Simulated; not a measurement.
**W₃N₄: a line through a two-coordinate scan**

Aim: follow the energy of W₃N₄ (Pm-3m, No. 221; 7 atoms in the cell) along one coordinate, normal strain along z, with the other held at engineering shear strain xz = −14.0 %.

Method: DFT LDA, scalar-relativistic, plane waves, PAW.

2 further runs of the same task are left out: 1 that didn't finish, 1 set aside as unsound or not needed.

**1. The structure to begin with**

It takes space group Pm-3m (No. 221, cubic). The conventional cell has a = 4.157 Å, b = 4.157 Å, c = 4.157 Å, α = 90.00°, β = 90.00°, γ = 90.00°. Around W (site symmetry 4/mmm) lie 6 N at 2.08 Å. N (site symmetry m-3m) has 6 W at 2.08 Å as nearest neighbours. N (site symmetry 4/mmm) has 4 W at 2.08 Å as nearest neighbours.

Coordinates:

```
CELL_PARAMETERS angstrom
4.15709 0.00000 0.00000
0.00000 4.15709 0.00000
0.00000 0.00000 4.15709
ATOMIC_POSITIONS crystal
W 0.50000 0.50000 0.00000
W 0.00000 0.50000 0.50000
W 0.50000 0.00000 0.50000
N 0.50000 0.50000 0.50000
N 0.50000 0.00000 0.00000
N 0.00000 0.50000 0.00000
N 0.00000 0.00000 0.50000
```

This cell was relaxed beforehand with the same method: volume 10.26 Å³/atom, gap on the mesh none (metal).

**2. The scan**

The energy is mapped over two homogeneous strains (x along [1 0 0], y along [0 1 0], z along [0 0 1] of the conventional cell).

- engineering shear strain xz: 7 values from −14.0 to 14.0 %
- normal strain along z: 7 values from −7.00 to 7.00 %

Nothing else is relaxed (symmetry fixes all fractional coordinates). Energies count from the relaxed crystal. Points are written as (first, second).

**3. Point (−14.0 %, −7.00 %)**

Input file input.yaml:

```yaml
crystal:
  lattice:
    - [4.1570909591, 0.0, -0.2909963671]
    - [0.0, 4.1570909591, 0.0]
    - [-0.2909963671, 0.0, 3.866094592]
  atoms:
    - { symbol: W, position: [0.5, 0.5, 0.0] }
    - { symbol: W, position: [0.0, 0.5, 0.5] }
    - { symbol: W, position: [0.5, 0.0, 0.5] }
    - { symbol: "N", position: [0.5, 0.5, 0.5] }
    - { symbol: "N", position: [0.5, 0.0, 0.0] }
    - { symbol: "N", position: [0.0, 0.5, 0.0] }
    - { symbol: "N", position: [0.0, 0.0, 0.5] }
basis:
  ecutwfc: 520.0
kpoints:
  mp_grid: { grid: [10, 10, 10] }
hamiltonian:
  xc: lda
  pseudopotentials: { kind: paw, paw: { folder: soft_1 } }
scf:
  occupations: { method: gaussian, width: 0.15 }
output:
  forces: true
  stress: true
  eigenvalues: true
```

Started as:

```console
$ dft run input.yaml --threads 4 --pin off --max-ram 8192MiB --backend cpu --events-out ev --progress --plain --runs-dir out
```

The program printed, cut to the lines that bear on the results:

```text
Warning: <dir> the record states the generating functional pbe (its physics header spells it `PBE`), which answers neither for hamiltonian.xc's functional nor for the lda family's — results may be inconsistent (PPs are generated against a specific XC)
[...]
Warning: RAYON_NUM_THREADS=4 ignored (pool sized by the plan → 4); use --threads N
[...]
Pseudopotentials: kind: paw
Pseudopotential: W, paw, valence charge 14, recommended cutoff 420 eV (normal), <dir>
Pseudopotential: N, paw, valence charge 5, recommended cutoff 420 eV (normal), <dir>
Functional definition: SPW92
[...]
Crystal: 7 atoms, lattice volume = 66.460 Å³
Basis set: ecut = 520 eV, 1795 PW (Γ)
Bands: 38, of which v1, the nominal top of the filled ones, is band 31 counted from 1 (30 counted from 0)
Symmetry: 4 space group operations
Space group: P2/m (ITA 10), of the structure as read, at distance tolerance 4.1e-5 Å
k-points: 312 of 1000
[...]
SCF iter   1: F=—  HF=-31891.776042 eV  |F-HF|=—  |Δ(HF+E_count)|=         —  Δρ=1.42e-1  dr2=1.44e1  ethr=3.10e-3  ⟨swp⟩=6.2  Hψ=48949  notcnv=0
[...]
SCF iter   9: F=-31887.948676 eV  HF=-31887.948676 eV  |F-HF|=2.46e-9  |Δ(HF+E_count)|=   3.62e-8  Δρ=2.20e-6  dr2=3.94e-9  ethr=1.61e-10  ⟨swp⟩=11.4  Hψ=50771  notcnv=0
[...]
SCF converged after 9 iterations
Free energy (F): -31887.948676 eV
[...]
E sigma→0 (E₀):  -31887.933674 eV
Entropy (-TS):   -0.030002 eV (-4.286 meV/atom)
Fermi energy:    20.940342 eV
[...]
--- Forces (eV/Å), atoms counted from 1 ---
  atom   1  W      0.00000000     0.00000000     0.00000000
  atom   2  W     -0.00000000     0.00000000    -0.00000000
  atom   3  W     -0.00000000     0.00000000    -0.00000000
  atom   4  N     -0.00000000     0.00000000     0.00000000
  atom   5  N      0.00000000     0.00000000     0.00000000
  atom   6  N      0.00000000     0.00000000    -0.00000000
  atom   7  N     -0.00000000     0.00000000     0.00000000
[...]
--- Stress (GPa, compression-positive) ---
       15.600403      -0.000000       6.628637
       -0.000000      10.840876       0.000000
        6.628637       0.000000      96.126637
  P = ⅓ Tr σ = 40.8560 GPa (408.560 kbar)
--- Band table (eV; the first three rows and the last of 312) ---
[...]
```

Wall time 33 s (4 threads of Arm Neoverse N1, shared host); peak memory 0.92 GiB.

Energy on the map's scale: 233 meV/atom.

**4. Grid point (−14.0 %, −4.67 %)**

Changes to input.yaml since step 3:

```diff
@@ -4,3 +4,3 @@
     - [0.0, 4.1570909591, 0.0]
-    - [-0.2909963671, 0.0, 3.866094592]
+    - [-0.2909963671, 0.0, 3.9629548113]
   atoms:
```

Started as:

```console
$ dft run input.yaml --threads 4 --pin off --max-ram 8192MiB --backend cpu --events-out ev --progress --plain --runs-dir out
```

The program printed, cut to the lines that bear on the results:

```text
[...]
SCF converged after 9 iterations
Free energy (F): -31888.747790 eV
[...]
E sigma→0 (E₀):  -31888.732356 eV
Entropy (-TS):   -0.030868 eV (-4.410 meV/atom)
Fermi energy:    20.348211 eV
[...]
--- Forces (eV/Å), atoms counted from 1 ---
  atom   1  W      0.00000000     0.00000000     0.00000000
  atom   2  W      0.00000000     0.00000000    -0.00000000
  atom   3  W     -0.00000000     0.00000000     0.00000000
  atom   4  N      0.00000000     0.00000000     0.00000000
  atom   5  N     -0.00000000     0.00000000     0.00000000
  atom   6  N      0.00000000     0.00000000     0.00000000
  atom   7  N      0.00000000     0.00000000    -0.00000000
[...]
--- Stress (GPa, compression-positive) ---
       10.577470      -0.000000       7.110983
       -0.000000       6.149980       0.000000
        7.110984       0.000000      57.321582
  P = ⅓ Tr σ = 24.6830 GPa (246.830 kbar)
--- Band table (eV; the first three rows and the last of 312) ---
[...]
```

It took 32 s on 4 threads of Arm Neoverse N1, shared host; peak memory 0.93 GiB.

Energy on the map's scale: 119 meV/atom.

**5. The run at (−14.0 %, −2.33 %)**

Changes to input.yaml since step 4:

```diff
@@ -4,3 +4,3 @@
     - [0.0, 4.1570909591, 0.0]
-    - [-0.2909963671, 0.0, 3.9629548113]
+    - [-0.2909963671, 0.0, 4.0602307398]
   atoms:
@@ -26 +26,5 @@
   eigenvalues: true
+  write_density: true
+  write_potential: true
+  elf: true
+  volumetric_format: npy
```

Started as:

```console
$ dft run input.yaml --threads 4 --pin off --max-ram 8192MiB --backend cpu --events-out ev --progress --plain --runs-dir out
```

The program printed:

```text
[... 36 lines left out ...]
SCF 1 converged in 9 iterations: F = -31889.184644 eV  dr2 = 5.23e-9
SCF converged after 9 iterations
Free energy (F): -31889.184644 eV
Harris-Foulkes:  -31889.184644 eV  (|F-HF|=3.20e-9)
Internal energy: -31889.152968 eV  (E = F + TS)
E sigma→0 (E₀):  -31889.168806 eV
Entropy (-TS):   -0.031676 eV (-4.525 meV/atom)
Fermi energy:    19.779274 eV
--- Per-component energies (eV) ---
  E_band       = -233.435100
  E_kinetic    = 1796.919670
  E_local      = -2604.388148  (includes V_loc(G=0)·N_el)
  E_nonlocal   = 87.460959
  E_hartree    = 1036.512524
  E_xc         = -1036.774185
  E_vxc        = -999.157014  (∫ρ·V_xc dr)
  E_paw        = -25449.693005  (= ΣΔE_a)
  E_vpaw       = -587.293879  (= ΣTr[D̂ρ^β])
  E_aug_tail   = -0.000034  (compensation charges beyond the density's cutoff)
  E_ewald      = -5720.360673
  E_core_change = 1.169924  (= ΣΔE_core)
  E_smearing   = -0.031676  (= −TS)
  E_closure    = -0.000000  (closes the sum)
  Σ components = -31889.184644   (vs F -31889.184644, Δ=0.00e0)
--- Forces (eV/Å), atoms counted from 1 ---
  atom   1  W      0.00000000     0.00000000     0.00000000
  atom   2  W      0.00000000     0.00000000    -0.00000000
  atom   3  W      0.00000000     0.00000000     0.00000000
  atom   4  N      0.00000000     0.00000000     0.00000000
  atom   5  N     -0.00000000     0.00000000     0.00000000
  atom   6  N     -0.00000000     0.00000000    -0.00000000
  atom   7  N      0.00000000     0.00000000    -0.00000000
  max |Σ_I F_I| component: 7.10e-29 eV/Å
--- Stress (GPa, compression-positive) ---
        6.442142      -0.000000       7.263946
       -0.000000       2.153804      -0.000000
        7.263946      -0.000000      26.229282
  P = ⅓ Tr σ = 11.6084 GPa (116.084 kbar)
--- Band table (eV; the first three rows and the last of 312) ---
  k-point 0: bands = ["-55.8038", "-55.5775", "-55.4902", "-20.5942", "-20.5129", "-20.2359", "-20.0202", "-19.7966", "-19.7930", "-19.7495", "-19.7288", "-19.3464", "0.2402", "2.4969", "3.6235", "3.8243", "13.2346", "13.2790", "13.6077", "13.7058", "14.0293", "14.5293", "15.1668", "15.6016", "16.1389", "16.3333", "16.5034", "17.0794", "17.4419", "17.7679", "18.2002", "18.4679", "18.7832", "19.5642", "19.9748", "20.1317", "21.2810", "22.6953"]
  k-point 1: bands = ["-55.8034", "-55.5760", "-55.4921", "-20.5729", "-20.5037", "-20.2305", "-20.0188", "-19.8044", "-19.7996", "-19.7547", "-19.7320", "-19.3743", "0.3369", "2.5754", "3.7157", "3.8298", "13.1167", "13.1991", "13.3229", "13.6727", "13.8982", "14.4030", "15.0706", "15.8151", "15.8855", "16.0790", "16.5895", "16.9038", "17.1580", "17.3103", "18.0117", "18.6029", "19.2680", "19.7006", "20.2009", "20.6045", "21.5896", "22.6986"]
  k-point 2: bands = ["-55.8021", "-55.5716", "-55.4978", "-20.5120", "-20.4785", "-20.2156", "-20.0145", "-19.8302", "-19.8205", "-19.7640", "-19.7380", "-19.4527", "0.6041", "2.7901", "3.8294", "3.9886", "12.3925", "13.0093", "13.0392", "13.5464", "13.6497", "14.1904", "14.3282", "14.8607", "15.9723", "16.1237", "16.6186", "16.7993", "17.1414", "17.3016", "17.5080", "18.7710", "19.6649", "20.2318", "20.5961", "21.6022", "22.0927", "22.6495"]
  k-point 311: bands = ["-55.7961", "-55.5725", "-55.5020", "-20.9300", "-20.3905", "-20.2423", "-20.2214", "-19.8759", "-19.7167", "-19.6509", "-19.6016", "-19.2890", "3.5119", "5.2062", "5.6775", "5.7602", "8.5580", "8.7111", "8.9658", "10.8177", "11.1646", "11.6509", "11.7544", "12.0130", "12.1393", "13.2651", "16.9252", "17.4768", "19.2107", "21.1332", "21.2250", "21.3388", "21.5146", "22.6427", "22.9456", "23.1968", "24.3247", "25.6338"]
```

Run time: 45 s. Hardware: 4 threads of Arm Neoverse N1, shared host; peak memory 0.94 GiB.

Density in a lattice plane of the grid's cell (edges 4.17 and 4.07 Å, at 0.500 of the third edge), which holds W and N.

Values in e/Å³, 12 rows by 12 columns:
```
3.24 2.17 0.94 0.71 2.19 5.06 5.57 4.46 1.50 0.64 1.13 2.54
1.46 0.98 0.58 0.54 1.13 2.42 2.69 1.70 0.60 0.40 0.65 1.19
0.90 0.77 0.55 0.45 0.54 0.75 0.84 0.66 0.39 0.30 0.42 0.70
2.66 2.31 1.13 0.52 0.53 0.92 1.32 1.13 0.60 0.38 0.61 1.59
5.57 5.06 2.31 0.69 0.88 2.23 3.22 2.60 1.06 0.61 1.61 4.46
5.32 5.53 2.53 0.75 1.22 3.12 3.54 3.12 1.22 0.75 2.53 5.53
5.57 4.46 1.61 0.61 1.06 2.60 3.22 2.23 0.88 0.69 2.31 5.06
2.66 1.59 0.61 0.38 0.60 1.13 1.32 0.92 0.53 0.52 1.13 2.31
0.90 0.70 0.42 0.30 0.39 0.66 0.84 0.75 0.54 0.45 0.55 0.77
1.46 1.19 0.65 0.40 0.60 1.70 2.69 2.42 1.13 0.54 0.58 0.98
3.24 2.54 1.13 0.64 1.50 4.46 5.57 5.06 2.19 0.71 0.94 2.17
3.36 3.12 1.35 0.81 2.47 5.53 5.32 5.53 2.47 0.81 1.35 3.12
```
Columns run along the first of these edges and rows up along the second, over one cell in 12 and 12 even steps from the bottom left corner. Atoms in the plane (fractional): W at (0.50, 0.00), W at (1.00, 0.50), N at (0.50, 0.50), N at (0.00, 0.00).

ELF in the same plane.

Ten even steps from '0' (0.03) to '9' (0.80):
```
258985236864357863369974
899974236887788752369998
999753235777776522358999
765433333444433211235777
322233332222223221123333
444433333345676643212234
777753234689999874213567
678863236998788995224788
347863248975347996235875
036763259962126995236763
357853269974357984236874
688742259988789963236887
776531247899998643235777
443221234667654333333444
333332112232222223333222
777753211233444433333456
999985322567777753235799
889996325788778863247999
247996336875346863258985
026996236852025863269962
```
Columns run along the first of these edges and rows up along the second, over one cell in 24 and 20 even steps from the bottom left corner. Atoms in the plane (fractional): W at (0.50, 0.00), W at (1.00, 0.50), N at (0.50, 0.50), N at (0.00, 0.00).

Both are smooth fields of the valence electrons: close to the nuclei they are not physical.

Maxima of ELF outside the ion cores: 0.82 in the shell around N, 0.7 Å from N.

On the map this point reads 56 meV/atom.

**6. The run at (−14.0 %, 0.00 %)**

Changes to input.yaml since step 5:

```diff
@@ -4,3 +4,3 @@
     - [0.0, 4.1570909591, 0.0]
-    - [-0.2909963671, 0.0, 4.0602307398]
+    - [-0.2909963671, 0.0, 4.1570909591]
   atoms:
@@ -26,5 +26 @@
   eigenvalues: true
-  write_density: true
-  write_potential: true
-  elf: true
-  volumetric_format: npy
```

Started as:

```console
$ dft run input.yaml --threads 4 --pin off --max-ram 8192MiB --backend cpu --events-out ev --progress --plain --runs-dir out
```

The program printed, cut to the lines that bear on the results:

```text
Warning: <dir> the record states the generating functional pbe (its physics header spells it `PBE`), which answers neither for hamiltonian.xc's functional nor for the lda family's — results may be inconsistent (PPs are generated against a specific XC)
[...]
Warning: RAYON_NUM_THREADS=4 ignored (pool sized by the plan → 4); use --threads N
[...]
[... 4 set-up lines as earlier in the session ...]
[...]
Crystal: 7 atoms, lattice volume = 71.488 Å³
Basis set: ecut = 520 eV, 1915 PW (Γ)
Bands: 38, of which v1, the nominal top of the filled ones, is band 31 counted from 1 (30 counted from 0)
Symmetry: 8 space group operations
Space group: Cmmm (ITA 65), of the structure as read, at distance tolerance 4.2e-5 Å
k-points: 186 of 1000
[...]
SCF iter   1: F=—  HF=-31892.656998 eV  |F-HF|=—  |Δ(HF+E_count)|=         —  Δρ=1.27e-1  dr2=1.35e1  ethr=3.10e-3  ⟨swp⟩=5.9  Hψ=28902  notcnv=0
[...]
SCF iter   9: F=-31889.334856 eV  HF=-31889.334856 eV  |F-HF|=3.79e-9  |Δ(HF+E_count)|=   4.52e-8  Δρ=2.55e-6  dr2=6.24e-9  ethr=1.61e-10  ⟨swp⟩=11.3  Hψ=29612  notcnv=0
[...]
SCF converged after 9 iterations
Free energy (F): -31889.334856 eV
[...]
E sigma→0 (E₀):  -31889.318342 eV
Entropy (-TS):   -0.033028 eV (-4.718 meV/atom)
Fermi energy:    19.226878 eV
[...]
--- Forces (eV/Å), atoms counted from 1 ---
  atom   1  W     -0.00000000     0.00000000     0.00000000
  atom   2  W      0.00000000     0.00000000     0.00000000
  atom   3  W      0.00000000     0.00000000     0.00000000
  atom   4  N      0.00000000     0.00000000     0.00000000
  atom   5  N     -0.00000000     0.00000000     0.00000000
  atom   6  N     -0.00000000     0.00000000    -0.00000000
  atom   7  N      0.00000000     0.00000000    -0.00000000
[...]
--- Stress (GPa, compression-positive) ---
        2.625964       0.000000       7.189833
        0.000000      -1.666243       0.000000
        7.189833       0.000000       2.625964
  P = ⅓ Tr σ = 1.1952 GPa (11.952 kbar)
--- Band table (eV; the first three rows and the last of 186) ---
[...]
```

Run time: 20 s. Hardware: 4 threads of Arm Neoverse N1, shared host; peak memory 0.72 GiB.

On the map this point reads 35 meV/atom.

**7. Point (−14.0 %, 2.33 %)**

Changes to input.yaml since step 6:

```diff
@@ -4,3 +4,3 @@
     - [0.0, 4.1570909591, 0.0]
-    - [-0.2909963671, 0.0, 4.1570909591]
+    - [-0.2909963671, 0.0, 4.2539511784]
   atoms:
```

Started as:

```console
$ dft run input.yaml --threads 4 --pin off --max-ram 8192MiB --backend cpu --events-out ev --progress --plain --runs-dir out
```

The program printed, cut to the lines that bear on the results:

```text
[...]
SCF converged after 9 iterations
Free energy (F): -31889.270775 eV
[...]
E sigma→0 (E₀):  -31889.253597 eV
Entropy (-TS):   -0.034357 eV (-4.908 meV/atom)
Fermi energy:    18.687201 eV
[...]
--- Forces (eV/Å), atoms counted from 1 ---
  atom   1  W      0.00000000    -0.00000000     0.00000000
  atom   2  W      0.00000000     0.00000000     0.00000000
  atom   3  W     -0.00000000    -0.00000000     0.00000000
  atom   4  N      0.00000000    -0.00000000     0.00000000
  atom   5  N     -0.00000000    -0.00000000     0.00000000
  atom   6  N      0.00000000     0.00000000     0.00000000
  atom   7  N     -0.00000000     0.00000000     0.00000000
[...]
--- Stress (GPa, compression-positive) ---
       -0.958856      -0.000000       7.001286
       -0.000000      -5.302717      -0.000000
        7.001286      -0.000000     -14.995548
  P = ⅓ Tr σ = -7.0857 GPa (-70.857 kbar)
--- Band table (eV; the first three rows and the last of 312) ---
[...]
```

Wall time 33 s (4 threads of Arm Neoverse N1, shared host); peak memory 0.97 GiB.

Energy on the map's scale: 44 meV/atom.

**8. The run at (−14.0 %, 4.67 %)**

Changes to input.yaml since step 7:

```diff
@@ -4,3 +4,3 @@
     - [0.0, 4.1570909591, 0.0]
-    - [-0.2909963671, 0.0, 4.2539511784]
+    - [-0.2909963671, 0.0, 4.3512271069]
   atoms:
```

Started as:

```console
$ dft run input.yaml --threads 4 --pin off --max-ram 8192MiB --backend cpu --events-out ev --progress --plain --runs-dir out
```

The program printed, cut to the lines that bear on the results:

```text
[...]
SCF converged after 9 iterations
Free energy (F): -31889.047262 eV
[...]
E sigma→0 (E₀):  -31889.029852 eV
Entropy (-TS):   -0.034819 eV (-4.974 meV/atom)
Fermi energy:    18.156124 eV
[...]
--- Forces (eV/Å), atoms counted from 1 ---
  atom   1  W      0.00000000     0.00000000     0.00000000
  atom   2  W      0.00000000     0.00000000     0.00000000
  atom   3  W      0.00000000     0.00000000     0.00000000
  atom   4  N      0.00000000     0.00000000     0.00000000
  atom   5  N      0.00000000     0.00000000     0.00000000
  atom   6  N      0.00000000     0.00000000     0.00000000
  atom   7  N      0.00000000     0.00000000     0.00000000
[...]
--- Stress (GPa, compression-positive) ---
       -4.359433       0.000000       6.739853
        0.000000      -8.701976       0.000000
        6.739853       0.000000     -27.834134
  P = ⅓ Tr σ = -13.6318 GPa (-136.318 kbar)
--- Band table (eV; the first three rows and the last of 312) ---
[...]
```

Wall time 42 s (4 threads of Arm Neoverse N1, shared host); peak memory 1 GiB.

That is 76 meV/atom from the zero.

**9. Point (−14.0 %, 7.00 %)**

Changes to input.yaml since step 8:

```diff
@@ -4,3 +4,3 @@
     - [0.0, 4.1570909591, 0.0]
-    - [-0.2909963671, 0.0, 4.3512271069]
+    - [-0.2909963671, 0.0, 4.4480873262]
   atoms:
```

Started as:

```console
$ dft run input.yaml --threads 4 --pin off --max-ram 8192MiB --backend cpu --events-out ev --progress --plain --runs-dir out
```

The program printed, cut to the lines that bear on the results:

```text
Warning: <dir> the record states the generating functional pbe (its physics header spells it `PBE`), which answers neither for hamiltonian.xc's functional nor for the lda family's — results may be inconsistent (PPs are generated against a specific XC)
[...]
Warning: RAYON_NUM_THREADS=4 ignored (pool sized by the plan → 4); use --threads N
[...]
[... 4 set-up lines as earlier in the session ...]
[...]
Crystal: 7 atoms, lattice volume = 76.517 Å³
Basis set: ecut = 520 eV, 2063 PW (Γ)
Bands: 38, of which v1, the nominal top of the filled ones, is band 31 counted from 1 (30 counted from 0)
[... 1 set-up line as earlier in the session ...]
Space group: P2/m (ITA 10), of the structure as read, at distance tolerance 4.2e-5 Å
k-points: 312 of 1000
[...]
SCF iter   1: F=—  HF=-31891.820232 eV  |F-HF|=—  |Δ(HF+E_count)|=         —  Δρ=1.19e-1  dr2=1.34e1  ethr=3.10e-3  ⟨swp⟩=5.4  Hψ=47661  notcnv=0
[...]
SCF iter   9: F=-31888.712653 eV  HF=-31888.712653 eV  |F-HF|=5.51e-9  |Δ(HF+E_count)|=   6.90e-8  Δρ=3.31e-6  dr2=9.70e-9  ethr=1.61e-10  ⟨swp⟩=11.2  Hψ=51388  notcnv=0
[...]
SCF converged after 9 iterations
Free energy (F): -31888.712653 eV
[...]
E sigma→0 (E₀):  -31888.694420 eV
Entropy (-TS):   -0.036466 eV (-5.209 meV/atom)
Fermi energy:    17.643899 eV
[...]
--- Forces (eV/Å), atoms counted from 1 ---
  atom   1  W      0.00000000     0.00000000     0.00000000
  atom   2  W      0.00000000     0.00000000     0.00000000
  atom   3  W      0.00000000     0.00000000     0.00000000
  atom   4  N      0.00000000     0.00000000     0.00000000
  atom   5  N      0.00000000     0.00000000     0.00000000
  atom   6  N      0.00000000     0.00000000     0.00000000
  atom   7  N      0.00000000     0.00000000     0.00000000
[...]
--- Stress (GPa, compression-positive) ---
       -7.620263       0.000000       6.533269
        0.000000     -11.955126       0.000000
        6.533269       0.000000     -36.498388
  P = ⅓ Tr σ = -18.6913 GPa (-186.913 kbar)
--- Band table (eV; the first three rows and the last of 312) ---
[...]
```

It took 35 s on 4 threads of Arm Neoverse N1, shared host; peak memory 1 GiB.

That is 124 meV/atom from the zero.

**10. Results**

| normal strain along z (%) | step | energy (meV/atom) | slope (meV/atom per %) | pressure (GPa) |
| --- | --- | --- | --- | --- |
| −7.00 | 3 | 233 | −62 | 40.9 |
| −4.67 | 4 | 119 | −37 | 24.7 |
| −2.33 | 5 | 56 | −17 | 11.6 |
| 0.00 | 6 | 35 | −2 | 1.2 |
| 2.33 | 7 | 44 | 9 | −7.1 |
| 4.67 | 8 | 76 | 18 | −13.6 |
| 7.00 | 9 | 124 | 23 | −18.7 |

Energies count from the relaxed crystal. Slopes come from the forces (and the stress, where the cell changes), not from differences of energies.

**Reading.** Along the line the energy is lowest at 0.00 %, 35 meV/atom from the zero. Energies and slopes round the minimum, fitted together, put the minimum at 0.361 %, with a curvature of about 5.4 meV/atom per %². Divided by the reference volume, that is a stiffness of about 840 GPa for this pattern of strain. The well is lopsided: two grid steps out, the energy rises by 84 meV/atom towards smaller values and 41 meV/atom towards larger ones. The highest point computed, at −7.00 %, lies 198 meV/atom above the lowest. This is one cut through a surface in two coordinates; the map's lowest point lies off it. Spin-orbit coupling is left out for W.
